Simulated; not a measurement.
# Li: short molecular dynamics, part 2 of 2

Aim: for Li, follow short trajectories in a supercell.

DFT PBE+D3(BJ), scalar-relativistic, plane waves, PAW.

## 4. Dynamics at 2600 K

30 steps of 6 fs with no thermostat (constant energy), velocities drawn for 2600 K, at 1.10 times the reference volume.

The input, input.yaml:

```yaml
crystal:
  lattice:
    - [4.5461616285, 4.5461616285, -4.5461616285]
    - [-4.5461616285, -4.5461616285, -4.5461616285]
    - [-4.5461616285, 4.5461616285, 4.5461616285]
  atoms:
    - { symbol: Li, position: [0.25, 0.75, 0.0] }
    - { symbol: Li, position: [0.5, 0.5, 0.0] }
    - { symbol: Li, position: [0.75, 0.25, 0.0] }
    - { symbol: Li, position: [0.75, 0.75, 0.5] }
    - { symbol: Li, position: [0.0, 0.75, 0.25] }
    - { symbol: Li, position: [0.25, 0.5, 0.25] }
    - { symbol: Li, position: [0.5, 0.25, 0.25] }
    - { symbol: Li, position: [0.75, 0.0, 0.25] }
    - { symbol: Li, position: [0.0, 0.0, 0.0] }
    - { symbol: Li, position: [0.5, 0.75, 0.75] }
    - { symbol: Li, position: [0.75, 0.5, 0.75] }
    - { symbol: Li, position: [0.0, 0.5, 0.5] }
    - { symbol: Li, position: [0.25, 0.25, 0.5] }
    - { symbol: Li, position: [0.5, 0.0, 0.5] }
    - { symbol: Li, position: [0.0, 0.25, 0.75] }
    - { symbol: Li, position: [0.25, 0.0, 0.75] }
basis:
  ecutwfc: 420
kpoints:
  mp_grid: { grid: [2, 2, 2], shift: [0.5, 0.5, 0.5] }
hamiltonian:
  xc: pbe
  dispersion: d3bj
scf:
  occupations: { method: fermi_dirac, width: 0.2241 }
  lower_state_search: "off"
  convergence: { dr2_threshold: 1.0e-07 }
output:
  forces: true
  stress: true
md:
  timestep: 6.0
  n_steps: 30
  ensemble: nve
  temperature: 2600.0
  initial_velocities: maxwell_boltzmann
  seed: 94321
```

Command:

```sh
> dft run input.yaml --threads 4 --pin off --max-ram 5120MiB --backend cpu --events-out ev --progress --plain --runs-dir out
```

Log:

```text
Warning: md: disabling space-group detection — thermal motion breaks the input geometry's symmetry, so no spatial operation reduces the k-mesh or symmetrises the density; time reversal is kept, so that k and −k are solved as one point where they differ and the mesh holds both, and exact exchange and, on two spinor components, a DFT+U term hold to it where the run has them: on two components no moment then forms, and a state that bears one, which a typed moment (crystal.atoms[].spin; refused beside efield: under a hybrid functional) reaches, can lie lower, under hf by electronvolts; crystal.symmetry.detect: false (a key that needs symmetry detection or time reversal refuses this as the deck is read) with time_reversal: false beside it drops time reversal too
Warning: output.stress: scf.convergence.dr2_threshold = 1e-7 eV (the SCF's general default) is looser than the 1.6e-9 eV advised for a printed stress (1e-10 eV for each atom of the cell: 16). What an SCF threshold leaves in a stress goes as its square root, and in the free energy as the threshold itself, and one threshold admits the most on a small cell: of the crystals measured, under no hybrid functional and no lock of the moments, on runs that ended without the residual-converged pass, on stresses that held no estimate of that error, the worst erred by over 100 MPa in a component at 1e-7 eV an atom and by under 5 at 1e-10. Set scf.convergence.dr2_threshold to 1.6e-9 eV or tighter. The threshold is an SCF's pass mark: one that does not reach it within its budget of iterations ends unconverged, or closes short of it on a stop that the run arms, and scf.convergence.dr2_threshold's page says what that costs each kind of run
Warning: RAYON_NUM_THREADS=4 ignored (pool sized by the plan → 4); use --threads N
band count auto-derived: 43 (N_el = 48.0; filled up to band 24; 40 by the electrons, moments and atoms)
Engine: dft, aarch64-unknown-linux-gnu
Pseudopotentials: kind: paw
Pseudopotential: Li, paw, valence charge 3, recommended cutoff 420 eV (normal), Li.paw
Functional definition: PBE
  parameter kappa = 0.804
  parameter beta = 0.06672455060314922
  exchange = pbe_x(kappa = kappa, mu = beta*pi^2/3)
  correlation = pbe_c(beta = beta)
Crystal: 16 atoms, lattice volume = 375.833 Å³
Basis set: ecut = 420 eV, 7395 PW (Γ), exchange–correlation on 108×108×108 points (8 copies of the dense FFT grid, shifted against one another)
Bands: 43, of which v1, the nominal top of the filled ones, is band 24 counted from 1 (23 counted from 0)
Symmetry: 1 space group operations
k-points: 4 of 8 (time reversal used)
Non-local potential: Li, projectors of the file, l = 0: 3, l = 1: 2, l = 2: 1
PAW form: soft (Blöchl's): semilocal exchange-correlation on the pseudo side does not see the compensation charge
PAW one-centre angular grid: Li, 110 points (default); XC on 64 Gauss nodes
Initial density: superposition of atomic densities (neutral atoms: chi_scale 0, normalization atom), corrected by the library's trained network
Initial wavefunctions: pseudopotential atomic-orbital guess
Functional: x = pbe(κ = 0.804, μ = 0.2195149727645171), c = pbe(β = 0.06672455060314922)
SCF iter   1: F=—  HF=-3277.461667 eV  |F-HF|=—  |Δ(HF+E_count)|=         —  Δρ=2.99e-4  dr2=2.27e-4  ethr=1.77e-3  ⟨swp⟩=11.2  Hψ=997  notcnv=0
preconditioner: auto → Resta (q_TF=auto, 1.936 Å⁻¹)  ε∞=4.8  [insulator: Δε(μ)=0.655 eV  Ē_g=3.942 eV  σ=0.224 eV  W_gap=0.59  n_scr=42 (ndim 8)  ℏωp=7.7 eV  f_vac=0.000  D(μ)=8.67/eV (n_scr^D=54)  ε∞_Penn≈4.8]
SCF iter   2: F=—  HF=-3277.460332 eV  |F-HF|=—  |Δ(HF+E_count)|=   1.34e-3  Δρ=1.77e-4  dr2=9.34e-5  ethr=4.73e-7  ⟨swp⟩=2.5  Hψ=326  notcnv=0
SCF iter   3: F=—  HF=-3277.460367 eV  |F-HF|=—  |Δ(HF+E_count)|=   3.49e-5  Δρ=2.46e-5  dr2=3.45e-6  ethr=1.95e-7  ⟨swp⟩=1.8  Hψ=202  notcnv=0
SCF iter   4: F=—  HF=-3277.460365 eV  |F-HF|=—  |Δ(HF+E_count)|=   1.51e-6  Δρ=1.10e-5  dr2=4.63e-7  ethr=7.19e-9  ⟨swp⟩=3.0  Hψ=275  notcnv=0
iter 5 did not close the SCF: its close was put off for the readings that it lacked (scf_convergence_deferred on its scf_iter line)
SCF iter   5: F=-3277.460365 eV  HF=-3277.460365 eV  |F-HF|=1.68e-9  |Δ(HF+E_count)|=   1.14e-7  Δρ=1.17e-6  dr2=7.54e-9  ethr=9.65e-10  ⟨swp⟩=2.5  Hψ=285  notcnv=0
SCF iter   6: F=-3277.460365 eV  HF=-3277.460365 eV  |F-HF|=9.09e-12  |Δ(HF+E_count)|=   1.38e-9  Δρ=1.62e-7  dr2=1.59e-10  ethr=1.57e-11  ⟨swp⟩=1.8  Hψ=497  notcnv=0
SCF 1 converged in 6 iterations: F = -3277.460365 eV  dr2 = 1.59e-10
md step     0: t =     0.00 fs  T =  2600.0 K  F+E_penalty+E_count = -3277.46036505 eV  E_kin = 5.041140 eV  conserved = -3272.41922509 eV  P_inst = -0.9942 GPa  (6 SCF iters)
[... 12 lines left out ...]
md step     1: t =     6.00 fs  T =  2447.2 K  F+E_penalty+E_count = -3277.16100140 eV  E_kin = 4.744810 eV  conserved = -3272.41619166 eV  P_inst = -0.8774 GPa  (7 SCF iters, 3 dispersion substeps)
[... 10 lines left out ...]
md step     2: t =    12.00 fs  T =  2017.4 K  F+E_penalty+E_count = -3276.31727386 eV  E_kin = 3.911590 eV  conserved = -3272.40568426 eV  P_inst = -0.5830 GPa  (7 SCF iters, 3 dispersion substeps)
[... 1 line left out ...]
md step     3: t =    18.00 fs  T =  1431.3 K  F+E_penalty+E_count = -3275.14917394 eV  E_kin = 2.775220 eV  conserved = -3272.37395422 eV  P_inst = -0.2451 GPa  (7 SCF iters, 3 dispersion substeps)
md step     4: t =    24.00 fs  T =   942.5 K  F+E_penalty+E_count = -3274.16570707 eV  E_kin = 1.827435 eV  conserved = -3272.33827170 eV  P_inst = -0.0049 GPa  (7 SCF iters, 3 dispersion substeps)
md step     5: t =    30.00 fs  T =   785.3 K  F+E_penalty+E_count = -3273.86732539 eV  E_kin = 1.522702 eV  conserved = -3272.34462362 eV  P_inst = 0.0823 GPa  (6 SCF iters, 3 dispersion substeps)
md step     6: t =    36.00 fs  T =   922.4 K  F+E_penalty+E_count = -3274.16643790 eV  E_kin = 1.788445 eV  conserved = -3272.37799249 eV  P_inst = 0.0419 GPa  (6 SCF iters, 3 dispersion substeps)
md step     7: t =    42.00 fs  T =  1120.8 K  F+E_penalty+E_count = -3274.57130326 eV  E_kin = 2.173058 eV  conserved = -3272.39824567 eV  P_inst = -0.0412 GPa  (6 SCF iters, 3 dispersion substeps)
md step     8: t =    48.00 fs  T =  1207.5 K  F+E_penalty+E_count = -3274.74093885 eV  E_kin = 2.341145 eV  conserved = -3272.39979404 eV  P_inst = -0.0802 GPa  (6 SCF iters, 3 dispersion substeps)
md step     9: t =    54.00 fs  T =  1150.3 K  F+E_penalty+E_count = -3274.62100128 eV  E_kin = 2.230294 eV  conserved = -3272.39070693 eV  P_inst = -0.0401 GPa  (6 SCF iters, 3 dispersion substeps)
md step    10: t =    60.00 fs  T =  1008.3 K  F+E_penalty+E_count = -3274.33527276 eV  E_kin = 1.955045 eV  conserved = -3272.38022779 eV  P_inst = 0.0672 GPa  (7 SCF iters, 3 dispersion substeps)
md step    11: t =    66.00 fs  T =   860.8 K  F+E_penalty+E_count = -3274.04333733 eV  E_kin = 1.669009 eV  conserved = -3272.37432833 eV  P_inst = 0.1986 GPa  (6 SCF iters, 3 dispersion substeps)
md step    12: t =    72.00 fs  T =   761.4 K  F+E_penalty+E_count = -3273.84852054 eV  E_kin = 1.476305 eV  conserved = -3272.37221514 eV  P_inst = 0.2965 GPa  (6 SCF iters, 3 dispersion substeps)
md step    13: t =    78.00 fs  T =   734.8 K  F+E_penalty+E_count = -3273.79757697 eV  E_kin = 1.424798 eV  conserved = -3272.37277860 eV  P_inst = 0.3240 GPa  (5 SCF iters, 3 dispersion substeps)
md step    14: t =    84.00 fs  T =   775.7 K  F+E_penalty+E_count = -3273.88390552 eV  E_kin = 1.503946 eV  conserved = -3272.37995968 eV  P_inst = 0.2869 GPa  (5 SCF iters, 3 dispersion substeps)
md step    15: t =    90.00 fs  T =   835.2 K  F+E_penalty+E_count = -3274.00757186 eV  E_kin = 1.619426 eV  conserved = -3272.38814625 eV  P_inst = 0.1999 GPa  (5 SCF iters, 3 dispersion substeps)
md step    16: t =    96.00 fs  T =   859.6 K  F+E_penalty+E_count = -3274.05446854 eV  E_kin = 1.666670 eV  conserved = -3272.38779881 eV  P_inst = 0.0774 GPa  (5 SCF iters, 3 dispersion substeps)
md step    17: t =   102.00 fs  T =   851.1 K  F+E_penalty+E_count = -3274.02961887 eV  E_kin = 1.650278 eV  conserved = -3272.37934083 eV  P_inst = -0.0502 GPa  (5 SCF iters, 3 dispersion substeps)
md step    18: t =   108.00 fs  T =   866.5 K  F+E_penalty+E_count = -3274.05337007 eV  E_kin = 1.680054 eV  conserved = -3272.37331653 eV  P_inst = -0.1555 GPa  (5 SCF iters, 3 dispersion substeps)
md step    19: t =   114.00 fs  T =   942.8 K  F+E_penalty+E_count = -3274.20706526 eV  E_kin = 1.828077 eV  conserved = -3272.37898866 eV  P_inst = -0.2383 GPa  (5 SCF iters, 3 dispersion substeps)
md step    20: t =   120.00 fs  T =  1043.0 K  F+E_penalty+E_count = -3274.40991335 eV  E_kin = 2.022198 eV  conserved = -3272.38771536 eV  P_inst = -0.3147 GPa  (7 SCF iters, 3 dispersion substeps)
md step    21: t =   126.00 fs  T =  1102.6 K  F+E_penalty+E_count = -3274.52662168 eV  E_kin = 2.137776 eV  conserved = -3272.38884600 eV  P_inst = -0.3756 GPa  (5 SCF iters, 3 dispersion substeps)
md step    22: t =   132.00 fs  T =  1098.4 K  F+E_penalty+E_count = -3274.51400136 eV  E_kin = 2.129640 eV  conserved = -3272.38436126 eV  P_inst = -0.3942 GPa  (5 SCF iters, 3 dispersion substeps)
md step    23: t =   138.00 fs  T =  1049.2 K  F+E_penalty+E_count = -3274.41327520 eV  E_kin = 2.034334 eV  conserved = -3272.37894141 eV  P_inst = -0.3669 GPa  (6 SCF iters, 3 dispersion substeps)
md step    24: t =   144.00 fs  T =   987.5 K  F+E_penalty+E_count = -3274.28963044 eV  E_kin = 1.914703 eV  conserved = -3272.37492791 eV  P_inst = -0.3135 GPa  (5 SCF iters, 3 dispersion substeps)
md step    25: t =   150.00 fs  T =   939.5 K  F+E_penalty+E_count = -3274.19477963 eV  E_kin = 1.821523 eV  conserved = -3272.37325681 eV  P_inst = -0.2570 GPa  (5 SCF iters, 3 dispersion substeps)
md step    26: t =   156.00 fs  T =   918.3 K  F+E_penalty+E_count = -3274.15293685 eV  E_kin = 1.780579 eV  conserved = -3272.37235825 eV  P_inst = -0.2148 GPa  (5 SCF iters, 3 dispersion substeps)
md step    27: t =   162.00 fs  T =   932.4 K  F+E_penalty+E_count = -3274.17882962 eV  E_kin = 1.807800 eV  conserved = -3272.37102977 eV  P_inst = -0.2002 GPa  (5 SCF iters, 3 dispersion substeps)
md step    28: t =   168.00 fs  T =   988.7 K  F+E_penalty+E_count = -3274.28890177 eV  E_kin = 1.916960 eV  conserved = -3272.37194165 eV  P_inst = -0.2163 GPa  (5 SCF iters, 3 dispersion substeps)
md step    29: t =   174.00 fs  T =  1076.7 K  F+E_penalty+E_count = -3274.46522838 eV  E_kin = 2.087657 eV  conserved = -3272.37757090 eV  P_inst = -0.2484 GPa  (5 SCF iters, 3 dispersion substeps)
[... 10 lines left out ...]
md step    30: t =   180.00 fs  T =  1155.5 K  F+E_penalty+E_count = -3274.62539743 eV  E_kin = 2.240446 eV  conserved = -3272.38495158 eV  P_inst = -0.2675 GPa  (7 SCF iters, 3 dispersion substeps)
SCF converged after 7 iterations
Free energy (F): -3274.625397 eV
Harris-Foulkes:  -3274.625397 eV  (|F-HF|=1.34e-9)
Internal energy: -3273.096964 eV  (E = F + TS)
E sigma→0 (E₀):  -3273.861181 eV
Entropy (-TS):   -1.528433 eV (-95.527 meV/atom)
Fermi energy:    0.523296 eV
--- Per-component energies (eV) ---
  E_band       = -1493.424980
  E_kinetic    = 337.445298
  E_local      = -2287.436708  (includes V_loc(G=0)·N_el)
  E_nonlocal   = -532.134465
  E_hartree    = 697.448975
  E_xc         = -158.486528
  E_vxc        = -203.952323  (∫ρ·V_xc dr)
  E_paw        = -336.100946  (= ΣΔE_a)
  E_vpaw       = -202.244583  (= ΣTr[D̂ρ^β])
  E_aug_tail   = 0.000224  (compensation charges beyond the density's cutoff)
  E_ewald      = -991.503310
  E_disp       = -2.329504  (pairwise vdW)
  E_smearing   = -1.528433  (= −TS)
  E_closure    = -0.000000  (closes the sum)
  Σ components = -3274.625397   (vs F -3274.625397, Δ=0.00e0)
--- Forces (eV/Å), atoms counted from 1 ---
  atom   1  Li    -0.09897035     0.37732874    -0.14792321
  atom   2  Li     0.30245010     0.28202155     0.21595002
  atom   3  Li     0.23190145     0.10258114    -0.09251735
  atom   4  Li    -0.23845468    -0.15391910    -0.05200220
  atom   5  Li     0.15310209    -0.06611477    -0.19971417
  atom   6  Li     0.07180454    -0.23656456     0.34181497
  atom   7  Li    -0.37225553     0.29041889    -0.78344966
  atom   8  Li     0.22849576     0.22477418     0.31027225
  atom   9  Li    -0.40548823    -0.04465257     0.02517240
  atom  10  Li     0.10185614     0.04687296     0.22272026
  atom  11  Li     0.08645632    -0.28491673     0.07996794
  atom  12  Li    -0.35003322    -0.07122573    -0.37387052
  atom  13  Li     0.05802616    -0.01421943     0.21359918
  atom  14  Li     0.04782358     0.02242154    -0.21778155
  atom  15  Li    -0.15265294    -0.33566355     0.18841566
  atom  16  Li     0.33594440    -0.13913699     0.26934904
  max |Σ_I F_I| component: 5.59e-6 eV/Å
--- Stress (GPa, compression-positive) ---
       -1.422830      -0.218811      -0.217429
       -0.218811      -0.868641      -0.870626
       -0.217429      -0.870626      -0.548696
  P = ⅓ Tr σ = -0.9467 GPa (-9.467 kbar)
--- MD trajectory: 30 steps, t = 0.0 → 180.0 fs ---
  final state: T = 1155.5 K   F+E_penalty+E_count = -3274.62539743 eV   E_kin = 2.240446 eV
  conserved energy: peak-to-peak 8.095e-2 eV (5.060e-3 eV/atom) over 180.0 fs
```

Run time: 83 s. Hardware: 4 threads of Arm Neoverse N1, shared host; peak memory 0.67 GiB.

## 5. The trajectory in numbers

Step by step (energy changes from step 0; pressure with its kinetic part):

```
time (fs)  T (K)  potential (meV/atom)  conserved (meV/atom)  pressure (GPa)
      0.0   2600                   0.0                  0.00            -1.0
      6.0   2447                  18.7                  0.19            -0.9
     12.0   2017                  71.4                  0.85            -0.6
     18.0   1431                 144.4                  2.83            -0.2
     24.0    942                 205.9                  5.06             0.0
     30.0    785                 224.6                  4.66             0.1
     36.0    922                 205.9                  2.58             0.0
     42.0   1121                 180.6                  1.31             0.0
     48.0   1208                 170.0                  1.21            -0.1
     54.0   1150                 177.5                  1.78             0.0
     60.0   1008                 195.3                  2.44             0.1
     66.0    861                 213.6                  2.81             0.2
     72.0    761                 225.7                  2.94             0.3
     78.0    735                 228.9                  2.90             0.3
     84.0    776                 223.5                  2.45             0.3
     90.0    835                 215.8                  1.94             0.2
     96.0    860                 212.9                  1.96             0.1
    102.0    851                 214.4                  2.49            -0.1
    108.0    866                 212.9                  2.87            -0.2
    114.0    943                 203.3                  2.51            -0.2
    120.0   1043                 190.7                  1.97            -0.3
    126.0   1103                 183.4                  1.90            -0.4
    132.0   1098                 184.1                  2.18            -0.4
    138.0   1049                 190.4                  2.52            -0.4
    144.0    988                 198.2                  2.77            -0.3
    150.0    940                 204.1                  2.87            -0.3
    156.0    918                 206.7                  2.93            -0.2
    162.0    932                 205.1                  3.01            -0.2
    168.0    989                 198.2                  2.96            -0.2
    174.0   1077                 187.2                  2.60            -0.2
    180.0   1156                 177.2                  2.14            -0.3
```

Positions and forces at chosen times:

```xyz
16
Lattice="4.546 4.546 -4.546 -4.546 -4.546 -4.546 -4.546 4.546 4.546" Properties=species:S:1:pos:R:3:forces:R:3 pbc="T T T" time_fs=120.0 T_K=1043
Li   -2.957   -1.609   -3.900    0.512   -0.511   -0.007
Li    1.563    0.093   -5.345   -0.159   -0.037    0.000
Li    2.809    2.712   -4.650   -0.327   -0.443   -0.047
Li   -2.823    1.004   -4.952    0.593    0.544   -0.053
Li   -4.469   -2.413   -1.854   -0.099    0.068    0.202
Li   -1.897    1.254   -1.383   -0.534    0.520   -0.359
Li    0.259    2.940   -2.645    0.446   -0.282    0.075
Li    3.061    4.843   -2.909   -0.414    0.145    0.030
Li   -0.114   -0.074   -0.620    1.000   -0.097   -0.111
Li   -5.460    2.483   -1.539    0.148    0.055   -0.111
Li   -2.370    3.692   -3.410   -0.357    0.006    0.071
Li   -4.152    0.057   -0.637    0.442   -0.053    0.270
Li   -3.455    2.525    0.835    0.177    0.095    0.245
Li   -0.408    4.552    0.407   -0.636   -0.165    0.331
Li   -4.999    0.952    2.312   -0.256    0.237   -0.146
Li   -1.867    4.265    3.013   -0.536   -0.081   -0.391
16
Lattice="4.546 4.546 -4.546 -4.546 -4.546 -4.546 -4.546 4.546 4.546" Properties=species:S:1:pos:R:3:forces:R:3 pbc="T T T" time_fs=180.0 T_K=1156
Li   -2.214   -2.042   -3.460   -0.099    0.377   -0.148
Li    0.754   -0.246   -5.403    0.302    0.282    0.216
Li    2.727    1.963   -4.671    0.232    0.103   -0.093
Li   -1.648    1.508   -4.560   -0.238   -0.154   -0.052
Li   -4.452   -2.087   -1.750    0.153   -0.066   -0.200
Li   -2.560    1.738   -1.865    0.072   -0.237    0.342
Li    0.668    2.293   -2.347   -0.372    0.290   -0.783
Li    3.007    5.312   -3.305    0.228    0.225    0.310
Li    0.696    0.833   -0.510   -0.405   -0.045    0.025
Li   -5.901    2.914   -1.860    0.102    0.047    0.223
Li   -3.363    3.766   -3.454    0.086   -0.285    0.080
Li   -3.447   -0.203    0.045   -0.350   -0.071   -0.374
Li   -3.759    2.887    1.542    0.058   -0.014    0.214
Li   -0.687    3.497    0.117    0.048    0.022   -0.218
Li   -5.312    0.383    1.833   -0.153   -0.336    0.188
Li   -1.786    4.762    2.371    0.336   -0.139    0.269
```

Pair distribution functions g(r) over the second half, up to half the cell's height:

| r (Å) | Li-Li |
| --- | --- |
| 2.05 | 0.0 |
| 2.15 | 0.0 |
| 2.25 | 0.2 |
| 2.35 | 0.5 |
| 2.45 | 0.8 |
| 2.55 | 0.9 |
| 2.65 | 1.8 |
| 2.75 | 2.1 |
| 2.85 | 2.1 |
| 2.95 | 1.7 |
| 3.05 | 1.7 |
| 3.15 | 1.4 |

## 6. Outcome

This closing draws on all 2 parts.

| quantity | value |
| --- | --- |
| mean temperature, second half (2600 K run) | 978 K, spread 97 K |
| mean pressure, second half (2600 K run) | -0.2 GPa |
| mean potential energy above the perfect cell (2600 K run) | 228 meV/atom |
| mean square move, first to last frame (2600 K run) | Li 1.85 Å² |
| largest change of the conserved energy (2600 K run) | 5.06 meV/atom |

**Reading.** Over the second half of the 2600 K run the temperature averages 978 K, with a standard deviation of 97 K; without a thermostat part of the starting kinetic energy has gone into potential energy. The conserved energy moves by 5.06 meV/atom, 1.5 % of the kinetic energy at the starting temperature, which is small. Among the stored frames no atom gets farther than 2.2 Å from its first place (drift of the whole removed), against a shortest distance of 3.21 Å, so some atoms may be leaving their sites. The trajectories are far too short for converged averages.
